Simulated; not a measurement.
# HfSO: a trial structure relaxed, part 3 of 3

Aim: relax HfSO from this start, structure listed in a database for this formula (P2_13, No. 198), and see where it ends.

DFT PBE, scalar-relativistic, plane waves, PAW. Earlier steps stand in the parts before.

## (4) The relaxation

The input, input.yaml:

```yaml
crystal:
  lattice:
    - [5.7144222286, 0.0, 0.0]
    - [0.0, 5.7144222286, 0.0]
    - [0.0, 0.0, 5.7144222286]
  atoms:
    - { symbol: Hf, position: [0.6796858176, 0.8203141824, 0.1796858176] }
    - { symbol: Hf, position: [0.8203141824, 0.1796858176, 0.6796858176] }
    - { symbol: Hf, position: [0.1796858176, 0.6796858176, 0.8203141824] }
    - { symbol: Hf, position: [0.3203141824, 0.3203141824, 0.3203141824] }
    - { symbol: S, position: [0.9194994616, 0.4194994616, 0.0805005384] }
    - { symbol: S, position: [0.0805005384, 0.9194994616, 0.4194994616] }
    - { symbol: S, position: [0.4194994616, 0.0805005384, 0.9194994616] }
    - { symbol: S, position: [0.5805005384, 0.5805005384, 0.5805005384] }
    - { symbol: O, position: [0.4049978235, 0.5950021765, 0.0950021765] }
    - { symbol: O, position: [0.5950021765, 0.0950021765, 0.4049978235] }
    - { symbol: O, position: [0.9049978235, 0.9049978235, 0.9049978235] }
    - { symbol: O, position: [0.0950021765, 0.4049978235, 0.5950021765] }
basis:
  ecutwfc: 420
kpoints:
  mp_grid: { grid: [4, 4, 4] }
hamiltonian:
  xc: pbe
scf:
  occupations: { method: gaussian, width: 0.02 }
output:
  forces: true
  stress: true
  eigenvalues: true
relax:
  adjacent_minimum: "off"
  f_tol: 0.01
  max_steps: 80
  cell: { stress_tol: 0.05 }
```

Launch:

```console
$ dft run input.yaml --threads 1 --pin off --max-ram 2560MiB --backend cpu --events-out ev --progress --plain --runs-dir out
```

The program printed:

```text
Warning: RAYON_NUM_THREADS=1 ignored (pool sized by the plan → 1); use --threads N
Engine: dft, aarch64-unknown-linux-gnu
Pseudopotentials: kind: paw
Pseudopotential: Hf, paw, valence charge 26, recommended cutoff 420 eV (normal), Hf.paw
Pseudopotential: S, paw, valence charge 6, recommended cutoff 420 eV (normal), S.paw
Pseudopotential: O, paw, valence charge 6, recommended cutoff 420 eV (normal), O.paw
Functional definition: PBE
  parameter kappa = 0.804
  parameter beta = 0.06672455060314922
  exchange = pbe_x(kappa = kappa, mu = beta*pi^2/3)
  correlation = pbe_c(beta = beta)
Crystal: 12 atoms, lattice volume = 186.602 Å³
Basis set: ecut = 420 eV, 3743 PW (Γ), exchange–correlation on 80×80×80 points (8 copies of the dense FFT grid, shifted against one another)
Bands: 92, of which v1, the nominal top of the filled ones, is band 76 counted from 1 (75 counted from 0)
Symmetry: 12 space group operations
Space group: P213 (ITA 198), of the structure as read, at distance tolerance 5.7e-5 Å
k-points: 11 of 64 (time reversal used)
Non-local potential: Hf, projectors of the file, l = 0: 3, l = 1: 2, l = 2: 2, l = 3: 3
Non-local potential: S, projectors of the file, l = 0: 2, l = 1: 2, l = 2: 2
Non-local potential: O, projectors of the file, l = 0: 2, l = 1: 2, l = 2: 1
PAW form: soft (Blöchl's): semilocal exchange-correlation on the pseudo side does not see the compensation charge
PAW one-centre angular grid: Hf, 590 points (default); XC on 64 Gauss nodes
PAW one-centre angular grid: S, 110 points (default); XC on 64 Gauss nodes
PAW one-centre angular grid: O, 110 points (default); XC on 64 Gauss nodes
Initial density: superposition of atomic densities (neutral atoms: chi_scale 0, normalization atom), corrected by the library's trained network
Initial wavefunctions: pseudopotential atomic-orbital guess
Functional: x = pbe(κ = 0.804, μ = 0.2195149727645171), c = pbe(β = 0.06672455060314922)
SCF iter   1: F=—  HF=-68783.704466 eV  |F-HF|=—  |Δ(HF+E_count)|=         —  Δρ=3.13e-3  dr2=1.01e-2  ethr=1.77e-3  ⟨swp⟩=6.0  Hψ=3458  notcnv=0  defer=7
preconditioner: auto → Resta (q_TF=auto, 2.637 Å⁻¹)  ε∞=4.8  [insulator: Δε(μ)=3.040 eV  Ē_g=16.763 eV  σ=0.020 eV  W_gap=1.00  n_scr=56 (ndim 8)  ℏωp=32.6 eV  f_vac=0.001  D(μ)=0.00/eV (n_scr^D=0)  ε∞_Penn≈4.8]
SCF iter   2: F=—  HF=-68783.708301 eV  |F-HF|=—  |Δ(HF+E_count)|=   3.84e-3  Δρ=1.63e-3  dr2=2.13e-3  ethr=6.67e-6  ⟨swp⟩=2.0  Hψ=1884  notcnv=0  defer=118
SCF iter   3: F=—  HF=-68783.710299 eV  |F-HF|=—  |Δ(HF+E_count)|=   2.00e-3  Δρ=8.07e-4  dr2=5.07e-4  ethr=1.40e-6  ⟨swp⟩=2.0  Hψ=1554  notcnv=0  defer=118
SCF iter   4: F=—  HF=-68783.710983 eV  |F-HF|=—  |Δ(HF+E_count)|=   6.84e-4  Δρ=1.34e-4  dr2=1.63e-5  ethr=3.33e-7  ⟨swp⟩=2.0  Hψ=1554  notcnv=0  defer=118
SCF iter   5: F=—  HF=-68783.711085 eV  |F-HF|=—  |Δ(HF+E_count)|=   1.02e-4  Δρ=5.28e-5  dr2=3.41e-6  ethr=1.07e-8  ⟨swp⟩=2.1  Hψ=1732  notcnv=0  defer=118
SCF iter   6: F=—  HF=-68783.711085 eV  |F-HF|=—  |Δ(HF+E_count)|=   2.79e-7  Δρ=1.88e-5  dr2=4.19e-7  ethr=2.24e-9  ⟨swp⟩=2.0  Hψ=1730  notcnv=0  defer=118
SCF iter   7: F=-68783.711085 eV  HF=-68783.711085 eV  |F-HF|=4.06e-8  |Δ(HF+E_count)|=   2.55e-7  Δρ=5.70e-6  dr2=4.97e-8  ethr=6.58e-11  ⟨swp⟩=9.6  Hψ=4650  notcnv=0
SCF 1 converged in 7 iterations: F = -68783.711085 eV  dr2 = 4.97e-8
relax step   1: F+E_penalty+E_count = -68783.71108530 eV  Δ(F+E_penalty+E_count) = +0.000e0 eV  max|allowed force component| = 2.009e-2 eV/Å  Δτ_max = 0.0000 Å  P = +0.052 GPa  Ω = 186.602 Å³  (7 SCF iters, dr2 threshold 1.00e-7 eV, accepted)
Crystal: 12 atoms, lattice volume = 186.492 Å³
Initial density: handed on by an earlier stage of this run
Initial wavefunctions: those handed on with the density
iter 1 solved again at ethr=1.57e-7 eV; its pass at ethr=3.10e-3 eV (dr2=2.38e-4 eV) is discarded
SCF iter   1: F=—  HF=-68783.711599 eV  |F-HF|=—  |Δ(HF+E_count)|=         —  Δρ=4.39e-4  dr2=2.39e-4  ethr=1.57e-7  ⟨swp⟩=2.8  Hψ=3355  notcnv=0
preconditioner: auto → Resta (q_TF=auto, 2.637 Å⁻¹)  ε∞=4.8  [insulator: Δε(μ)=3.020 eV  Ē_g=16.761 eV  σ=0.020 eV  W_gap=1.00  n_scr=56 (ndim 8)  ℏωp=32.6 eV  f_vac=0.000  D(μ)=0.00/eV (n_scr^D=0)  ε∞_Penn≈4.8]
SCF iter   2: F=—  HF=-68783.711548 eV  |F-HF|=—  |Δ(HF+E_count)|=   5.06e-5  Δρ=2.25e-4  dr2=5.75e-5  ethr=1.57e-7  ⟨swp⟩=2.0  Hψ=1375  notcnv=0
SCF iter   3: F=—  HF=-68783.711564 eV  |F-HF|=—  |Δ(HF+E_count)|=   1.55e-5  Δρ=5.48e-5  dr2=4.29e-6  ethr=3.78e-8  ⟨swp⟩=2.0  Hψ=1602  notcnv=0
SCF iter   4: F=—  HF=-68783.711560 eV  |F-HF|=—  |Δ(HF+E_count)|=   4.15e-6  Δρ=1.85e-5  dr2=4.59e-7  ethr=2.83e-9  ⟨swp⟩=2.0  Hψ=1672  notcnv=0
SCF iter   5: F=—  HF=-68783.711560 eV  |F-HF|=—  |Δ(HF+E_count)|=   2.35e-8  Δρ=4.54e-6  dr2=2.87e-8  ethr=3.02e-10  ⟨swp⟩=2.0  Hψ=1653  notcnv=0
SCF iter   6: F=-68783.711560 eV  HF=-68783.711560 eV  |F-HF|=3.86e-9  |Δ(HF+E_count)|=   6.04e-9  Δρ=1.76e-6  dr2=4.11e-9  ethr=1.66e-11  ⟨swp⟩=7.1  Hψ=4308  notcnv=0
SCF 2 converged in 6 iterations: F = -68783.711560 eV  dr2 = 4.11e-9
relax step   2: F+E_penalty+E_count = -68783.71155964 eV  Δ(F+E_penalty+E_count) = -4.743e-4 eV  max|allowed force component| = 5.797e-3 eV/Å  Δτ_max = 0.0035 Å  P = +0.018 GPa  Ω = 186.492 Å³  energy of the carried Pulay correction = +2.096e-4 eV  (6 SCF iters, dr2 threshold 2.52e-8 eV, accepted)
Initial wavefunctions: pseudopotential atomic-orbital guess (no wavefunctions were taken with the density)
iter 1 solved again at ethr=2.10e-7 eV; its pass at ethr=3.10e-3 eV (dr2=3.19e-4 eV) is discarded
SCF iter   1: F=—  HF=-68783.711531 eV  |F-HF|=—  |Δ(HF+E_count)|=         —  Δρ=2.31e-6  dr2=7.25e-9  ethr=2.10e-7  ⟨swp⟩=3.3  Hψ=6275  notcnv=0
eigensolver tolerance schedule: the retry pair's looser diagonalisation over-reported the residual by 43967.55 of it (diagonalisation noise at an unbounded share of the residual, at the tolerance the schedule requests for it); recorded, not acted on — ethr = c·dr2/N_el stays at c = 1.0e-1
SCF iter   2: F=—  HF=-68783.711560 eV  |F-HF|=—  |Δ(HF+E_count)|=   2.88e-5  Δρ=1.39e-6  dr2=2.89e-9  ethr=4.77e-12  ⟨swp⟩=3.5  Hψ=2742  notcnv=0
SCF iter   3: F=—  HF=-68783.711560 eV  |F-HF|=—  |Δ(HF+E_count)|=  2.91e-11  Δρ=9.35e-7  dr2=1.20e-9  ethr=1.90e-12  ⟨swp⟩=2.6  Hψ=1938  notcnv=0
SCF iter   4: F=—  HF=-68783.711560 eV  |F-HF|=—  |Δ(HF+E_count)|=  9.17e-10  Δρ=5.63e-7  dr2=4.60e-10  ethr=1.00e-12  ⟨swp⟩=2.2  Hψ=1680  notcnv=0
SCF iter   5: F=-68783.711560 eV  HF=-68783.711560 eV  |F-HF|=5.82e-11  |Δ(HF+E_count)|=  1.02e-10  Δρ=2.77e-7  dr2=1.11e-10  ethr=1.00e-12  ⟨swp⟩=3.2  Hψ=3800  notcnv=0
SCF 3 converged in 5 iterations: F = -68783.711560 eV  dr2 = 1.11e-10
relax step   3: F+E_penalty+E_count = -68783.71155965 eV  Δ(F+E_penalty+E_count) = -4.395e-9 eV  max|allowed force component| = 5.796e-3 eV/Å  Δτ_max = 0.0000 Å  P = +0.016 GPa  Ω = 186.492 Å³  stress off target by 1.63e-2 GPa  SCF on the basis re-selected at this cell (its energy is not comparable with the rows above)  (5 SCF iters)
basis re-selected at this cell: Δ(F+E_penalty+E_count) = -4.395e-9 eV, ΔP = -0.002 GPa vs the last step (what re-selecting the basis moved, of the pressure what is left beyond the Pulay correction that the steps carried, after the strain that the cell walked since its last selection, with what the two solves' SCF thresholds leave and, on support functions, any second-order correction that the steps lacked; it is no measure of the basis error at this ecutwfc). This SCF's stress stands 1.63e-2 GPa from its target on what of the cell is left free (relax.cell.stress_tol is 5.00e-2 GPa) and its largest allowed force component is 5.80e-3 eV/Å (relax.f_tol is 1.00e-2 eV/Å): within both
SCF converged after 5 iterations
Free energy (F): -68783.711560 eV
Harris-Foulkes:  -68783.711560 eV  (|F-HF|=5.82e-11)
Internal energy: -68783.711560 eV  (E = F + TS)
E sigma→0 (E₀):  -68783.711560 eV
Fermi energy:    14.016314 eV
--- Per-component energies (eV) ---
  E_band       = -336.428944
  E_kinetic    = 2809.408336
  E_local      = -27185.531836  (includes V_loc(G=0)·N_el)
  E_nonlocal   = -4668.891820
  E_hartree    = 12478.505950
  E_xc         = -1883.451594
  E_vxc        = -1791.041178  (∫ρ·V_xc dr)
  E_paw        = -30739.237909  (= ΣΔE_a)
  E_vpaw       = 5542.604796  (= ΣTr[D̂ρ^β])
  E_aug_tail   = 0.009937  (compensation charges beyond the density's cutoff)
  E_ewald      = -19594.522625
  E_smearing   = -0.000000  (= −TS)
  E_closure    = -0.000000  (closes the sum)
  Σ components = -68783.711560   (vs F -68783.711560, Δ=0.00e0)
--- Forces (eV/Å), atoms counted from 1 ---
  atom   1  Hf     0.00278381    -0.00278381     0.00278381
  atom   2  Hf    -0.00278381     0.00278381     0.00278381
  atom   3  Hf     0.00278381     0.00278381    -0.00278381
  atom   4  Hf    -0.00278381    -0.00278381    -0.00278381
  atom   5  S      0.00579628     0.00579628    -0.00579628
  atom   6  S     -0.00579628     0.00579628     0.00579628
  atom   7  S      0.00579628    -0.00579628     0.00579628
  atom   8  S     -0.00579628    -0.00579628    -0.00579628
  atom   9  O     -0.00375063     0.00375063     0.00375063
  atom  10  O      0.00375063     0.00375063    -0.00375063
  atom  11  O     -0.00375063    -0.00375063    -0.00375063
  atom  12  O      0.00375063    -0.00375063     0.00375063
  max |Σ_I F_I| component: 4.60e-17 eV/Å
--- Stress (GPa, compression-positive) ---
        0.016258       0.000000       0.000000
        0.000000       0.016258      -0.000000
        0.000000       0.000000       0.016258
  P = ⅓ Tr σ = 0.0163 GPa (0.163 kbar)
--- Band table (eV; the first three rows and the last of 11) ---
  k-point 0: bands = ["-49.1330", "-49.1243", "-49.1243", "-49.1243", "-18.0041", "-18.0041", "-18.0041", "-17.8178", "-17.8178", "-17.8178", "-17.8037", "-17.8037", "-17.7416", "-17.7361", "-17.7361", "-17.7361", "-5.7240", "-4.9919", "-4.9919", "-4.9919", "0.4422", "0.8909", "0.8909", "0.8909", "0.9302", "0.9302", "0.9302", "0.9418", "0.9418", "0.9511", "0.9511", "0.9511", "0.9531", "0.9576", "0.9576", "0.9633", "0.9633", "0.9633", "0.9649", "0.9649", "0.9649", "0.9683", "0.9729", "0.9729", "0.9729", "0.9906", "0.9906", "0.9906", "1.2575", "1.5250", "1.5250", "1.5250", "6.8215", "6.8215", "6.8215", "7.5382", "7.5382", "7.5382", "8.4150", "8.4150", "8.9315", "8.9315", "8.9315", "9.9160", "10.6692", "10.6692", "10.6692", "10.8338", "10.8338", "10.8338", "10.9192", "10.9192", "11.8961", "12.5065", "12.5065", "12.5065", "16.2163", "16.2163", "16.3036", "16.3036", "16.3036", "16.7002", "16.7002", "16.7002", "17.0653", "17.0653", "17.0653", "17.7937", "17.7937", "17.7937", "17.9051", "18.5813"]
  k-point 1: bands = ["-49.1320", "-49.1266", "-49.1240", "-49.1232", "-18.0286", "-18.0127", "-17.9518", "-17.8399", "-17.8377", "-17.8062", "-17.7950", "-17.7910", "-17.7568", "-17.7398", "-17.7373", "-17.7277", "-5.6345", "-5.1720", "-4.9688", "-4.9133", "0.5111", "0.8639", "0.8898", "0.8917", "0.9300", "0.9307", "0.9387", "0.9420", "0.9431", "0.9476", "0.9508", "0.9509", "0.9547", "0.9576", "0.9583", "0.9602", "0.9615", "0.9633", "0.9649", "0.9655", "0.9660", "0.9697", "0.9729", "0.9747", "0.9759", "0.9821", "0.9877", "1.0017", "1.2217", "1.3116", "1.5385", "1.5674", "6.8822", "7.0530", "7.2144", "7.5818", "7.6885", "7.8354", "8.2012", "8.3408", "8.6479", "8.7062", "9.0221", "9.7478", "10.2997", "10.3711", "10.4896", "10.8857", "10.9656", "11.0348", "11.2392", "11.3080", "11.7034", "12.0026", "12.2713", "12.3833", "16.0614", "16.1646", "16.1989", "16.2304", "16.5540", "16.5656", "16.8228", "16.8549", "16.9946", "17.1138", "17.1653", "17.7065", "17.9379", "18.1584", "18.5626", "19.0996"]
  k-point 2: bands = ["-49.1295", "-49.1295", "-49.1234", "-49.1234", "-18.0272", "-18.0272", "-17.8862", "-17.8862", "-17.8343", "-17.8343", "-17.7828", "-17.7828", "-17.7493", "-17.7493", "-17.7332", "-17.7332", "-5.4153", "-5.4153", "-4.9234", "-4.9234", "0.7098", "0.7098", "0.8885", "0.8885", "0.9328", "0.9328", "0.9439", "0.9439", "0.9452", "0.9452", "0.9490", "0.9490", "0.9570", "0.9570", "0.9583", "0.9583", "0.9613", "0.9613", "0.9667", "0.9667", "0.9705", "0.9705", "0.9766", "0.9766", "0.9802", "0.9802", "0.9834", "0.9834", "1.1754", "1.1754", "1.5593", "1.5593", "7.1216", "7.1216", "7.7684", "7.7684", "7.8755", "7.8755", "8.1134", "8.1134", "8.6112", "8.6112", "9.1752", "9.1752", "10.1096", "10.1096", "10.5663", "10.5663", "11.1211", "11.1211", "11.2914", "11.2914", "11.8631", "11.8631", "12.1147", "12.1147", "16.0878", "16.0878", "16.1209", "16.1209", "16.5749", "16.5749", "16.9178", "16.9178", "17.0740", "17.0740", "17.5011", "17.5011", "18.4249", "18.4249", "18.9355", "18.9355"]
  k-point 10: bands = ["-49.1265", "-49.1265", "-49.1265", "-49.1265", "-17.9804", "-17.9804", "-17.9804", "-17.9804", "-17.7686", "-17.7686", "-17.7686", "-17.7686", "-17.7583", "-17.7583", "-17.7583", "-17.7583", "-5.1673", "-5.1673", "-5.1673", "-5.1673", "0.8488", "0.8488", "0.8488", "0.8488", "0.9398", "0.9398", "0.9398", "0.9398", "0.9431", "0.9431", "0.9431", "0.9431", "0.9595", "0.9595", "0.9595", "0.9595", "0.9626", "0.9626", "0.9626", "0.9626", "0.9716", "0.9716", "0.9716", "0.9716", "0.9986", "0.9986", "0.9986", "0.9986", "1.2576", "1.2576", "1.2576", "1.2576", "7.6154", "7.6154", "7.6154", "7.6154", "8.0030", "8.0030", "8.0030", "8.0030", "9.1155", "9.1155", "9.1155", "9.1155", "10.1327", "10.1327", "10.1327", "10.1327", "11.1640", "11.1640", "11.1640", "11.1640", "11.8322", "11.8322", "11.8322", "11.8322", "15.5262", "15.5262", "15.5262", "15.5262", "16.6411", "16.6411", "16.6411", "16.6411", "17.2107", "17.2107", "17.2107", "17.2107", "18.4873", "18.4873", "18.4873", "18.4873"]
--- Relaxed structure (2 steps of the walk, 2 accepted, 1 SCFs on fresh bases) ---
  F+E_penalty+E_count = -68783.71155965 eV   max|allowed force component| = 5.796e-3 eV/Å   (the final SCF, on the basis selected at the relaxed cell)
  cell:  # Å, volume = 186.4925 Å³
    - [5.7133007983727415, 0.0, -1.6049416203226964e-34]
    - [-6.419766481290786e-35, 5.7133007983727415, -1.6049416203226965e-35]
    - [-1.6049416203226964e-34, -1.6049416203226965e-35, 5.7133007983727415]
  atoms:
    - { symbol: Hf, position: [0.6799506946442712, 0.820049305355729, 0.17995069464427116] }
    - { symbol: Hf, position: [0.820049305355729, 0.17995069464427116, 0.6799506946442712] }
    - { symbol: Hf, position: [0.17995069464427116, 0.6799506946442712, 0.820049305355729] }
    - { symbol: Hf, position: [0.3200493053557288, 0.3200493053557288, 0.3200493053557288] }
    - { symbol: S, position: [0.9192387682553932, 0.4192387682553932, 0.08076123174460675] }
    - { symbol: S, position: [0.08076123174460675, 0.9192387682553932, 0.4192387682553932] }
    - { symbol: S, position: [0.4192387682553932, 0.08076123174460675, 0.9192387682553932] }
    - { symbol: S, position: [0.5807612317446068, 0.5807612317446068, 0.5807612317446068] }
    - { symbol: O, position: [0.4053525043086694, 0.5946474956913305, 0.09464749569133057] }
    - { symbol: O, position: [0.5946474956913305, 0.09464749569133057, 0.4053525043086694] }
    - { symbol: O, position: [0.9053525043086693, 0.9053525043086693, 0.9053525043086693] }
    - { symbol: O, position: [0.09464749569133057, 0.4053525043086694, 0.5946474956913305] }
```

It took 51 s on 1 thread of Arm Neoverse V2, shared host; peak memory 0.48 GiB.

The steps of the relaxation:

```csv
step,energy from step 1 (eV/cell),largest force component (eV/Å),pressure (GPa),volume (Å³)
1,0.0000,0.0201,0.05,186.60
2,-0.0005,0.0058,0.02,186.49
3,-0.0005,0.0058,0.02,186.49
```

Step 1 is the start. Step 3 repeats the geometry before it on a plane-wave basis chosen anew for that cell, so its energy need not be comparable with the rows above.

|  | before | after | change |
| --- | --- | --- | --- |
| a (Å) | 5.714 | 5.713 | 0.0 % |
| b (Å) | 5.714 | 5.713 | 0.0 % |
| c (Å) | 5.714 | 5.713 | 0.0 % |
| volume (Å³/atom) | 15.55 | 15.54 | -0.1 % |
| shortest distance (Å) | 2.087 | 2.087 | 0.0 % |
| space group (0.01 Å) | P2_13 | P2_13 | same |

Forces and stress were held to the start's 12 operations: a distortion of lower symmetry was not tested.

## (5) A further run, with the input changed

The input, input.yaml:

```yaml
crystal:
  lattice:
    - [5.7133007984, 0.0, 0.0]
    - [0.0, 5.7133007984, 0.0]
    - [0.0, 0.0, 5.7133007984]
  atoms:
    - { symbol: Hf, position: [0.6799506946, 0.8200493054, 0.1799506946] }
    - { symbol: Hf, position: [0.8200493054, 0.1799506946, 0.6799506946] }
    - { symbol: Hf, position: [0.1799506946, 0.6799506946, 0.8200493054] }
    - { symbol: Hf, position: [0.3200493054, 0.3200493054, 0.3200493054] }
    - { symbol: S, position: [0.9192387683, 0.4192387683, 0.0807612317] }
    - { symbol: S, position: [0.0807612317, 0.9192387683, 0.4192387683] }
    - { symbol: S, position: [0.4192387683, 0.0807612317, 0.9192387683] }
    - { symbol: S, position: [0.5807612317, 0.5807612317, 0.5807612317] }
    - { symbol: O, position: [0.4053525043, 0.5946474957, 0.0946474957] }
    - { symbol: O, position: [0.5946474957, 0.0946474957, 0.4053525043] }
    - { symbol: O, position: [0.9053525043, 0.9053525043, 0.9053525043] }
    - { symbol: O, position: [0.0946474957, 0.4053525043, 0.5946474957] }
basis:
  ecutwfc: 420
kpoints:
  mp_grid: { grid: [4, 4, 4] }
hamiltonian:
  xc: scan0x
scf:
  occupations: { method: gaussian, width: 0.02 }
  max_iter: 60
output:
  forces: true
  eigenvalues: true
  stress: true
```

Launch:

```console
$ dft run input.yaml --threads 1 --pin off --max-ram 2560MiB --backend cpu --events-out ev --progress --plain --runs-dir out
```

The program printed:

```text
Error: YAML parse error: error: line 24 column 7: hamiltonian.xc: unknown variant `scan0x`, expected one of `lda`, `lda-pw`, `pw92`, `pbe`, `pbesol`, `rpbe`, `revpbe`, `blyp`, `pbe0`, `revpbe0`, `b3lyp`, `b3lyp5`, `hse06`, `wpbeh`, `hiss`, `lc_wpbe`, `cam_b3lyp`, `hf`, `r2scan`, `r2scanh`, `r2scan0`, `r2scan50`
  --> <input>:24:7
   |
22 |   mp_grid: { grid: [4, 4, 4] }
23 | hamiltonian:
24 |   xc: scan0x
   |       ^ hamiltonian.xc: unknown variant `scan0x`, expected one of `lda`, `lda-pw`, `pw92`, `pbe`, `pbesol`, `rpbe`, `revpbe`, `blyp`, `pbe0`, `revpbe0`, `b3lyp`, `b3lyp5`, `hse06`, `wpbeh`, `hiss`, `lc_wpbe`, `cam_b3lyp`, `hf`, `r2scan`, `r2scanh`, `r2scan0`, `r2scan50`
25 | scf:
26 |   occupations: { method: gaussian, width: 0.02 }
   |
```

It took 0.02 s on 1 thread of Arm Neoverse V2, shared host; peak memory 0.021 GiB.

## (6) Diagnosis

Nothing was computed: the input was turned down at the start. The line that matters: «line 24 column 7: hamiltonian.xc: unknown variant `scan0x`, expected one of `lda`, `lda-pw`, `pw92`, `pbe`, `pbesol`, `rpbe`, `revpbe`, `blyp`, ...»

The suspect setting: hamiltonian.xc is scan0x. No functional of that name is defined in this program.

The cure: set hamiltonian.xc to pbe. Any name on the list would pass the check; a listed functional of a like name need not be the same functional.

## (7) Results

This closing draws on all 3 parts. Changes of volume or cell count from the first structure of part 1.

Formation energies count from the elements, computed with the same settings in runs not shown here.

```
                          quantity                                                                      value
                              cell  a = 5.713 Å, b = 5.713 Å, c = 5.713 Å, α = 90.00°, β = 90.00°, γ = 90.00°
                       space group                                                            P2_13 (No. 198)
                            volume                                                              15.54 Å³/atom
                   gap on the mesh                                                                    3.02 eV
formation energy from the elements                                                             -2.513 eV/atom
```

What this shows: The space group stayed P2_13, and from the first guess the volume went from 15.11 to 15.54 Å³/atom. With -2.51 eV/atom it lies under the elements, which doesn't yet make it stable against other compounds of them. Spin-orbit coupling is left out, which matters for the bands of Hf.
